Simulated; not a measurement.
# C4H12AgOP: a spread of methods and bases

Aim: run C4H12AgOP under a spread of inputs, and see what each costs and gives.

Method: the settings change from run to run; program: unnamed code, Gaussian basis.

1 further run of the same task is left out (it didn't finish).

### 1 The molecule

The geometry comes from an earlier relaxation with PBE0-D4 in a triple-zeta def2 set; it is a stationary point, not always the lowest conformer. Ag takes a core potential in def2 sets; no spin-orbit term is included.

SMILES `C[O][Ag-][P+](C)(C)C`, 19 atoms, charge 0, spin multiplicity 1.

Atoms are counted from 1 here; the program's logs count them from 0.

Bond lengths: C1–O2 1.383 Å, C1–H8 1.105 Å, C1–H9 1.105 Å, C1–H10 1.103 Å, O2–Ag3 1.992 Å, Ag3–P4 2.293 Å, P4–C5 1.820 Å, P4–C6 1.820 Å, P4–C7 1.819 Å, C5–H11 1.091 Å, C5–H12 1.093 Å, C5–H13 1.091 Å, C6–H14 1.093 Å, C6–H15 1.091 Å, C6–H16 1.091 Å, C7–H17 1.091 Å, C7–H18 1.091 Å, C7–H19 1.093 Å. Angles: O2–C1–H8 113.8°, O2–C1–H9 113.8°, O2–C1–H10 109.9°, H8–C1–H9 106.4°, H8–C1–H10 106.2°, H9–C1–H10 106.2°, C1–O2–Ag3 124.3°, O2–Ag3–P4 176.6°, Ag3–P4–C5 115.6°, Ag3–P4–C6 115.4°, Ag3–P4–C7 115.0°, C5–P4–C6 103.0°, C5–P4–C7 103.0°, C6–P4–C7 103.0°, P4–C5–H11 109.4°, P4–C5–H12 111.3°, P4–C5–H13 109.4°, H11–C5–H12 109.3° and more.

### 2 PBEsol/STO-3G

Set apart from the defaults: multiplicity 3, a grid of angular degree 11, finite nuclei, D3(BJ) with three-body dispersion, high accuracy.

The input, in.yaml:

```yaml
crystal:
  periodic: [false, false, false]
  atoms:
    - {symbol: C, position_ang: [3.928041, -0.723965, 1.545115]}
    - {symbol: O, position_ang: [2.800175, -1.464897, 1.243120]}
    - {symbol: Ag, position_ang: [1.115396, -0.695527, 0.510942]}
    - {symbol: P, position_ang: [-0.876850, 0.064735, -0.333485]}
    - {symbol: C, position_ang: [-0.909282, 0.359403, -2.128714]}
    - {symbol: C, position_ang: [-2.305139, -1.032299, -0.073741]}
    - {symbol: C, position_ang: [-1.447759, 1.650829, 0.350753]}
    - {symbol: H, position_ang: [4.363877, -0.201182, 0.674334]}
    - {symbol: H, position_ang: [3.760603, 0.046750, 2.319390]}
    - {symbol: H, position_ang: [4.718877, -1.386090, 1.934906]}
    - {symbol: H, position_ang: [-0.676879, -0.568847, -2.652781]}
    - {symbol: H, position_ang: [-1.887362, 0.723374, -2.453445]}
    - {symbol: H, position_ang: [-0.145872, 1.094017, -2.389160]}
    - {symbol: H, position_ang: [-3.216284, -0.603110, -0.498091]}
    - {symbol: H, position_ang: [-2.110441, -1.998921, -0.540725]}
    - {symbol: H, position_ang: [-2.447063, -1.196135, 0.995477]}
    - {symbol: H, position_ang: [-0.698036, 2.419835, 0.158796]}
    - {symbol: H, position_ang: [-1.567110, 1.557693, 1.431161]}
    - {symbol: H, position_ang: [-2.398901, 1.954328, -0.093870]}
basis:
  gaussian: {orbitals: STO-3G, final_grid: {core_spheres: 5, valence_spheres: 4, degree: 11}, nuclear_model: gaussian}
magnetization: {spin_polarized: true, initial_magnetization: 2}
hamiltonian: {xc: {name: PBEsol}, dispersion: d3bjatm}
accuracy: high
```

The run is started by

```console
> dft run in.yaml --threads 4 --pin off --events-out ev --progress --plain --max-ram 66560MiB --backend cpu
```

Output:

```text
Functional definition: PBEsol
  name "PBEsol"
  cite "Perdew et al., Phys. Rev. Lett. 100, 136406 (2008) doi:10.1103/PhysRevLett.100.136406"
  cite "Perdew, Burke & Ernzerhof, Phys. Rev. Lett. 77, 3865 (1996) doi:10.1103/PhysRevLett.77.3865"
  parent pbesol
  exchange = pbesol_x
  correlation = pbesol_c
1606 factors; integrals over basis functions are off by at most 3.6e-8 eV
mean field evaluation 1: about -155449.9788 eV, gradient 2.4e1 eV
mean field evaluation 2: about -155346.8331 eV, gradient 1.1e2 eV
mean field evaluation 4: about -155454.1668 eV, gradient 7.9e0 eV
mean field evaluation 8: about -155452.8528 eV, gradient 1.6e1 eV
mean field evaluation 16: about -155454.7222 eV, gradient 3.0e-1 eV
mean field evaluation 32: about -155454.7270 eV, gradient 7.5e-7 eV
mean field evaluation 64: about -155454.7237 eV, gradient 2.3e-1 eV
mean field evaluation 96: about -155454.4440 eV, gradient 2.2e0 eV
mean field evaluation 128: about -155454.5503 eV, gradient 1.2e0 eV
mean field evaluation 160: about -155454.5757 eV, gradient 4.7e-1 eV
mean field -155454.72698813 eV, -5712.8558458153 hartree, gradient 4.4e-8 eV, S^2 2.003696; 10 other end points of the search recorded, 0 dependent functions left out
reference -155454.72698926 eV, -5712.8558458566 hartree; 54, 52 occupied and 19, 21 virtual orbitals, 1606 factors
Total energy: -155454.94327810 eV, -5712.8637943250 hartree
```

Wall time 11 s (4 threads of AMD EPYC 7R13, shared host).

⟨S²⟩ 2.004.

### 3 SVWN5/x2c-TZVPPall

in.yaml, as its differences from that of step 2:

```diff
@@ -23,5 +23,4 @@
 basis:
-  gaussian: {orbitals: STO-3G, final_grid: {core_spheres: 5, valence_spheres: 4, degree: 11}, nuclear_model: gaussian}
-magnetization: {spin_polarized: true, initial_magnetization: 2}
-hamiltonian: {xc: {name: PBEsol}, dispersion: d3bjatm}
-accuracy: high
+  gaussian: {orbitals: x2c-TZVPPall}
+hamiltonian: {xc: {name: SVWN5}}
+output: {forces: true}
```

The run is started by

```console
> dft run in.yaml --threads 4 --pin off --events-out ev --progress --plain --max-ram 66560MiB --backend cuda --devices 0, --max-vram 37GiB
```

Output:

```text
Functional definition: SVWN5
  name "SVWN5"
  cite "Dirac, Proc. Camb. Phil. Soc. 26, 376 (1930) doi:10.1017/S0305004100016108"
  cite "Slater, Phys. Rev. 81, 385 (1951) doi:10.1103/PhysRev.81.385"
  cite "Vosko, Wilk & Nusair, Can. J. Phys. 58, 1200 (1980) doi:10.1139/p80-159"
  exchange = slater_x
  correlation = vwn5_c
2425 factors; their error is unknown
mean field evaluation 1: about -160080.8679 eV, gradient 1.2e2 eV
mean field evaluation 2: about -159878.0077 eV, gradient 2.6e2 eV
mean field evaluation 4: about -160110.1269 eV, gradient 2.5e1 eV
mean field evaluation 8: about -160111.8068 eV, gradient 5.2e-1 eV
mean field evaluation 16: about -160111.7440 eV, gradient 2.1e-2 eV
mean field -160111.74402189 eV, -5883.9980651664 hartree, gradient 2.2e-5 eV, S^2 0.000000; 0 other end points of the search recorded, 0 dependent functions left out
the calculation of the forces begins
reference -160111.74408545 eV, -5883.9980675023 hartree; 53, 53 occupied and 391, 391 virtual orbitals, 2425 factors
Total energy: -160111.74408545 eV, -5883.9980675023 hartree
Relativity: scalar
Atom 0 at     3.928041    -0.723965     1.545115 Å, force    -0.253441    -0.021170    -0.088251 eV/Å
Atom 1 at     2.800175    -1.464897     1.243120 Å, force    -0.571287     0.200880    -0.239522 eV/Å
Atom 2 at     1.115396    -0.695527     0.510942 Å, force     0.088244    -0.022555     0.034883 eV/Å
Atom 3 at    -0.876850     0.064735    -0.333485 Å, force     0.282102    -0.129298     0.131756 eV/Å
Atom 4 at    -0.909282     0.359403    -2.128714 Å, force    -0.017002    -0.067157     0.484269 eV/Å
Atom 5 at    -2.305139    -1.032299    -0.073741 Å, force     0.367038     0.310289    -0.082189 eV/Å
Atom 6 at    -1.447759     1.650829     0.350753 Å, force     0.143455    -0.430732    -0.199864 eV/Å
Atom 7 at     4.363877    -0.201182     0.674334 Å, force     0.090119     0.104617    -0.185118 eV/Å
Atom 8 at     3.760603     0.046750     2.319390 Å, force    -0.037405     0.157054     0.164744 eV/Å
Atom 9 at     4.718877    -1.386090     1.934906 Å, force     0.147306    -0.193335     0.083372 eV/Å
Atom 10 at    -0.676879    -0.568847    -2.652781 Å, force     0.068796    -0.247154    -0.115984 eV/Å
Atom 11 at    -1.887362     0.723374    -2.453445 Å, force    -0.276302     0.097523    -0.052346 eV/Å
Atom 12 at    -0.145872     1.094017    -2.389160 Å, force     0.207222     0.185371    -0.050225 eV/Å
Atom 13 at    -3.216284    -0.603110    -0.498091 Å, force    -0.225672     0.144619    -0.125972 eV/Å
Atom 14 at    -2.110441    -1.998921    -0.540725 Å, force     0.069272    -0.244638    -0.121233 eV/Å
Atom 15 at    -2.447063    -1.196135     0.995477 Å, force    -0.017225    -0.035598     0.279450 eV/Å
Atom 16 at    -0.698036     2.419835     0.158796 Å, force     0.207146     0.185146    -0.052013 eV/Å
Atom 17 at    -1.567110     1.557693     1.431161 Å, force    -0.017882    -0.042417     0.278077 eV/Å
Atom 18 at    -2.398901     1.954328    -0.093870 Å, force    -0.254484     0.048556    -0.143835 eV/Å
Dipole moment:    -1.399257     0.663046    -0.609835 e Å
```

Run time: 6 s. Hardware: 1 × H100 (card shared with other runs) with 4 threads of AMD EPYC 7R13, shared host; peak host memory 0.95 GiB.

Largest force 0.651 eV/Å, dipole 7.99 D.

### 4 PBE/def2-mTZVPP

in.yaml, as its differences from that of step 3:

```diff
@@ -23,4 +23,4 @@
 basis:
-  gaussian: {orbitals: x2c-TZVPPall}
-hamiltonian: {xc: {name: SVWN5}}
+  gaussian: {orbitals: def2-mTZVPP}
+hamiltonian: {xc: {name: PBE}}
 output: {forces: true}
```

The run is started by

```console
> dft run in.yaml --threads 4 --pin off --events-out ev --progress --plain --max-ram 66560MiB --backend cpu
```

Output:

```text
Functional definition: PBE
  name "PBE"
  cite "Perdew, Burke & Ernzerhof, Phys. Rev. Lett. 77, 3865 (1996) doi:10.1103/PhysRevLett.77.3865"
  parent pbe
  parameter kappa = 0.804
  parameter beta = 0.06672455060314922
  exchange = pbe_x(kappa = kappa, mu = beta*pi^2/3)
  correlation = pbe_c(beta = beta)
2183 factors; their error is unknown
mean field evaluation 1: about -19645.0145 eV, gradient 1.1e2 eV
mean field evaluation 2: about -19446.0013 eV, gradient 2.4e2 eV
mean field evaluation 4: about -19668.6907 eV, gradient 2.4e1 eV
mean field evaluation 8: about -19670.3376 eV, gradient 4.0e-1 eV
mean field evaluation 16: about -19670.3053 eV, gradient 1.1e-2 eV
mean field -19670.30527460 eV, -722.8703858299 hartree, gradient 1.4e-5 eV, S^2 0.000000; 0 other end points of the search recorded, 0 dependent functions left out
the calculation of the forces begins
reference -19670.30533903 eV, -722.8703881976 hartree; 39, 39 occupied and 181, 181 virtual orbitals, 2183 factors
Total energy: -19670.30533903 eV, -722.8703881976 hartree
Atom 0 at     3.928041    -0.723965     1.545115 Å, force     0.362257     0.371832     0.078622 eV/Å
Atom 1 at     2.800175    -1.464897     1.243120 Å, force    -0.390948    -0.576354    -0.057382 eV/Å
Atom 2 at     1.115396    -0.695527     0.510942 Å, force     0.010508     0.050270    -0.003906 eV/Å
Atom 3 at    -0.876850     0.064735    -0.333485 Å, force     0.344877    -0.159668     0.155362 eV/Å
Atom 4 at    -0.909282     0.359403    -2.128714 Å, force    -0.020569     0.041238    -0.198337 eV/Å
Atom 5 at    -2.305139    -1.032299    -0.073741 Å, force    -0.170168    -0.109546     0.020383 eV/Å
Atom 6 at    -1.447759     1.650829     0.350753 Å, force    -0.065732     0.171687     0.067261 eV/Å
Atom 7 at     4.363877    -0.201182     0.674334 Å, force     0.112207     0.108537    -0.188417 eV/Å
Atom 8 at     3.760603     0.046750     2.319390 Å, force    -0.021954     0.163790     0.180281 eV/Å
Atom 9 at     4.718877    -1.386090     1.934906 Å, force     0.169069    -0.186907     0.090281 eV/Å
Atom 10 at    -0.676879    -0.568847    -2.652781 Å, force     0.058954    -0.218839    -0.143478 eV/Å
Atom 11 at    -1.887362     0.723374    -2.453445 Å, force    -0.235685     0.092100    -0.098206 eV/Å
Atom 12 at    -0.145872     1.094017    -2.389160 Å, force     0.185640     0.176437    -0.083116 eV/Å
Atom 13 at    -3.216284    -0.603110    -0.498091 Å, force    -0.234482     0.088510    -0.098897 eV/Å
Atom 14 at    -2.110441    -1.998921    -0.540725 Å, force     0.031748    -0.244795    -0.107962 eV/Å
Atom 15 at    -2.447063    -1.196135     0.995477 Å, force    -0.047671    -0.052729     0.259241 eV/Å
Atom 16 at    -0.698036     2.419835     0.158796 Å, force     0.175261     0.202033    -0.035135 eV/Å
Atom 17 at    -1.567110     1.557693     1.431161 Å, force    -0.030804    -0.005561     0.266096 eV/Å
Atom 18 at    -2.398901     1.954328    -0.093870 Å, force    -0.232507     0.087964    -0.102690 eV/Å
Dipole moment:    -1.407942     0.661670    -0.612635 e Å
```

It took 3.1 s on 4 threads of AMD EPYC 7R13, shared host.

Largest force 0.699 eV/Å, dipole 8.03 D.

### 5 PBE0/def2-TZVP

This run has atoms shaken by 0.03 Å, finite nuclei, D4 dispersion.

The input, in.yaml:

```yaml
crystal:
  periodic: [false, false, false]
  atoms:
    - {symbol: C, position_ang: [3.968778, -0.724225, 1.535562]}
    - {symbol: O, position_ang: [2.816498, -1.488661, 1.291799]}
    - {symbol: Ag, position_ang: [1.096794, -0.666743, 0.492500]}
    - {symbol: P, position_ang: [-0.877724, 0.080936, -0.308784]}
    - {symbol: C, position_ang: [-0.887786, 0.352242, -2.100100]}
    - {symbol: C, position_ang: [-2.323588, -1.049709, -0.073392]}
    - {symbol: C, position_ang: [-1.481582, 1.647040, 0.372273]}
    - {symbol: H, position_ang: [4.355024, -0.249730, 0.675364]}
    - {symbol: H, position_ang: [3.753512, 0.080241, 2.329975]}
    - {symbol: H, position_ang: [4.756065, -1.379363, 1.946910]}
    - {symbol: H, position_ang: [-0.702053, -0.565577, -2.626406]}
    - {symbol: H, position_ang: [-1.857536, 0.721233, -2.445097]}
    - {symbol: H, position_ang: [-0.135639, 1.085016, -2.376369]}
    - {symbol: H, position_ang: [-3.175118, -0.589210, -0.511250]}
    - {symbol: H, position_ang: [-2.171205, -2.007936, -0.468255]}
    - {symbol: H, position_ang: [-2.450134, -1.182500, 0.982118]}
    - {symbol: H, position_ang: [-0.707231, 2.419505, 0.178837]}
    - {symbol: H, position_ang: [-1.579850, 1.607595, 1.370944]}
    - {symbol: H, position_ang: [-2.370418, 1.935436, -0.104090]}
basis:
  gaussian: {orbitals: def2-TZVP, nuclear_model: gaussian}
hamiltonian: {xc: {name: PBE0}, dispersion: d4}
```

The run is started by

```console
> dft run in.yaml --threads 4 --pin off --events-out ev --progress --plain --max-ram 66560MiB --backend cuda --devices 0, --max-vram 37GiB
```

Output:

```text
Functional definition: PBE0
  name "PBE0"
  cite "Adamo & Barone, J. Chem. Phys. 110, 6158 (1999) doi:10.1063/1.478522"
  cite "Perdew, Burke & Ernzerhof, Phys. Rev. Lett. 77, 3865 (1996) doi:10.1103/PhysRevLett.77.3865"
  parent pbe
  parameter a = 0.25
  parameter kappa = 0.804
  parameter beta = 0.06672455060314922
  exchange = (1 - a)*pbe_x(kappa = kappa, mu = beta*pi^2/3) + a*exact_x
  correlation = pbe_c(beta = beta)
2067 factors; their error is unknown
mean field evaluation 1: about -19653.2570 eV, gradient 9.3e1 eV
mean field evaluation 2: about -19540.7458 eV, gradient 2.1e2 eV
mean field evaluation 4: about -19671.1391 eV, gradient 9.9e0 eV
mean field evaluation 8: about -19671.4758 eV, gradient 2.3e-1 eV
mean field evaluation 16: about -19671.4914 eV, gradient 1.8e-4 eV
mean field -19671.49136223 eV, -722.9139737462 hartree, gradient 7.4e-5 eV, S^2 0.000000; 0 other end points of the search recorded, 0 dependent functions left out
reference -19671.49141353 eV, -722.9139756314 hartree; 39, 39 occupied and 265, 265 virtual orbitals, 2067 factors
Total energy: -19671.90667031 eV, -722.9292360366 hartree
```

Run time: 4 s. Hardware: 1 × H100 (card shared with other runs) with 4 threads of AMD EPYC 7R13, shared host.

### 6 revPBE/def2-SVPD

Options: charge -1, multiplicity 2, a point charge of 1.00 e beside it.

The input, in.yaml:

```yaml
crystal:
  periodic: [false, false, false]
  atoms:
    - {symbol: C, position_ang: [3.928041, -0.723965, 1.545115]}
    - {symbol: O, position_ang: [2.800175, -1.464897, 1.243120]}
    - {symbol: Ag, position_ang: [1.115396, -0.695527, 0.510942]}
    - {symbol: P, position_ang: [-0.876850, 0.064735, -0.333485]}
    - {symbol: C, position_ang: [-0.909282, 0.359403, -2.128714]}
    - {symbol: C, position_ang: [-2.305139, -1.032299, -0.073741]}
    - {symbol: C, position_ang: [-1.447759, 1.650829, 0.350753]}
    - {symbol: H, position_ang: [4.363877, -0.201182, 0.674334]}
    - {symbol: H, position_ang: [3.760603, 0.046750, 2.319390]}
    - {symbol: H, position_ang: [4.718877, -1.386090, 1.934906]}
    - {symbol: H, position_ang: [-0.676879, -0.568847, -2.652781]}
    - {symbol: H, position_ang: [-1.887362, 0.723374, -2.453445]}
    - {symbol: H, position_ang: [-0.145872, 1.094017, -2.389160]}
    - {symbol: H, position_ang: [-3.216284, -0.603110, -0.498091]}
    - {symbol: H, position_ang: [-2.110441, -1.998921, -0.540725]}
    - {symbol: H, position_ang: [-2.447063, -1.196135, 0.995477]}
    - {symbol: H, position_ang: [-0.698036, 2.419835, 0.158796]}
    - {symbol: H, position_ang: [-1.567110, 1.557693, 1.431161]}
    - {symbol: H, position_ang: [-2.398901, 1.954328, -0.093870]}
basis:
  gaussian: {orbitals: def2-SVPD, point_charges: [{charge: 1.00, position_ang: [8.121, 0.841, -0.950]}]}
total_charge: -1
magnetization: {spin_polarized: true, initial_magnetization: 1}
hamiltonian: {xc: {name: revPBE}}
output: {forces: true}
```

The run is started by

```console
> dft run in.yaml --threads 4 --pin off --events-out ev --progress --plain --max-ram 66560MiB --backend cpu
```

Output:

```text
Functional definition: revPBE
  name "revPBE"
  cite "Zhang & Yang, Phys. Rev. Lett. 80, 890 (1998) doi:10.1103/PhysRevLett.80.890"
  cite "Perdew, Burke & Ernzerhof, Phys. Rev. Lett. 77, 3865 (1996) doi:10.1103/PhysRevLett.77.3865"
  parameter kappa = 1.245
  parameter beta = 0.06672455060314922
  exchange = pbe_x(kappa = kappa, mu = beta*pi^2/3)
  correlation = pbe_c(beta = beta)
2142 factors; their error is unknown
mean field evaluation 1: about -19653.4686 eV, gradient 5.9e1 eV
mean field evaluation 2: about -19433.8229 eV, gradient 1.8e2 eV
mean field evaluation 4: about -19670.9288 eV, gradient 1.3e1 eV
mean field evaluation 8: about -19671.5482 eV, gradient 4.5e-1 eV
mean field evaluation 16: about -19671.4589 eV, gradient 9.6e-3 eV
mean field evaluation 32: about -19670.5970 eV, gradient 5.7e0 eV
mean field -19671.45885833 eV, -722.9127792501 hartree, gradient 9.1e-6 eV, S^2 0.751159; 8 other end points of the search recorded, 0 dependent functions left out
the calculation of the forces begins
reference -19671.45895208 eV, -722.9127826952 hartree; 40, 39 occupied and 217, 218 virtual orbitals, 2142 factors
Total energy: -19671.45895208 eV, -722.9127826952 hartree
Atom 0 at     3.928041    -0.723965     1.545115 Å, force    -0.464446    -0.340290    -0.162877 eV/Å
Atom 1 at     2.800175    -1.464897     1.243120 Å, force     0.514117    -0.752377     0.465968 eV/Å
Atom 2 at     1.115396    -0.695527     0.510942 Å, force    -0.150644     0.726241    -0.552264 eV/Å
Atom 3 at    -0.876850     0.064735    -0.333485 Å, force     1.147902    -0.336851     0.489977 eV/Å
Atom 4 at    -0.909282     0.359403    -2.128714 Å, force    -0.092777     0.027980    -0.207863 eV/Å
Atom 5 at    -2.305139    -1.032299    -0.073741 Å, force    -0.512170    -0.006329    -0.109904 eV/Å
Atom 6 at    -1.447759     1.650829     0.350753 Å, force    -0.132141     0.167551     0.078608 eV/Å
Atom 7 at     4.363877    -0.201182     0.674334 Å, force     0.526902     0.520136    -0.628336 eV/Å
Atom 8 at     3.760603     0.046750     2.319390 Å, force     0.010768     0.457332     0.386801 eV/Å
Atom 9 at     4.718877    -1.386090     1.934906 Å, force     0.576498    -0.389558     0.331187 eV/Å
Atom 10 at    -0.676879    -0.568847    -2.652781 Å, force     0.135005    -0.482427    -0.308614 eV/Å
Atom 11 at    -1.887362     0.723374    -2.453445 Å, force    -0.568978     0.188779    -0.216424 eV/Å
Atom 12 at    -0.145872     1.094017    -2.389160 Å, force     0.390765     0.307847    -0.069926 eV/Å
Atom 13 at    -3.216284    -0.603110    -0.498091 Å, force    -0.651587     0.089154    -0.203424 eV/Å
Atom 14 at    -2.110441    -1.998921    -0.540725 Å, force     0.092999    -0.445232    -0.211297 eV/Å
Atom 15 at    -2.447063    -1.196135     0.995477 Å, force    -0.048136    -0.069862     0.477913 eV/Å
Atom 16 at    -0.698036     2.419835     0.158796 Å, force     0.377250     0.312354    -0.092013 eV/Å
Atom 17 at    -1.567110     1.557693     1.431161 Å, force    -0.078151    -0.024115     0.560289 eV/Å
Atom 18 at    -2.398901     1.954328    -0.093870 Å, force    -0.517632     0.178828    -0.214762 eV/Å
Dipole moment:    -3.135561    -0.050385    -0.299394 e Å
```

Wall time 17 s (4 threads of AMD EPYC 7R13, shared host).

Largest force 1.293 eV/Å, ⟨S²⟩ 0.751.

(Continued in part 2 of 2.)
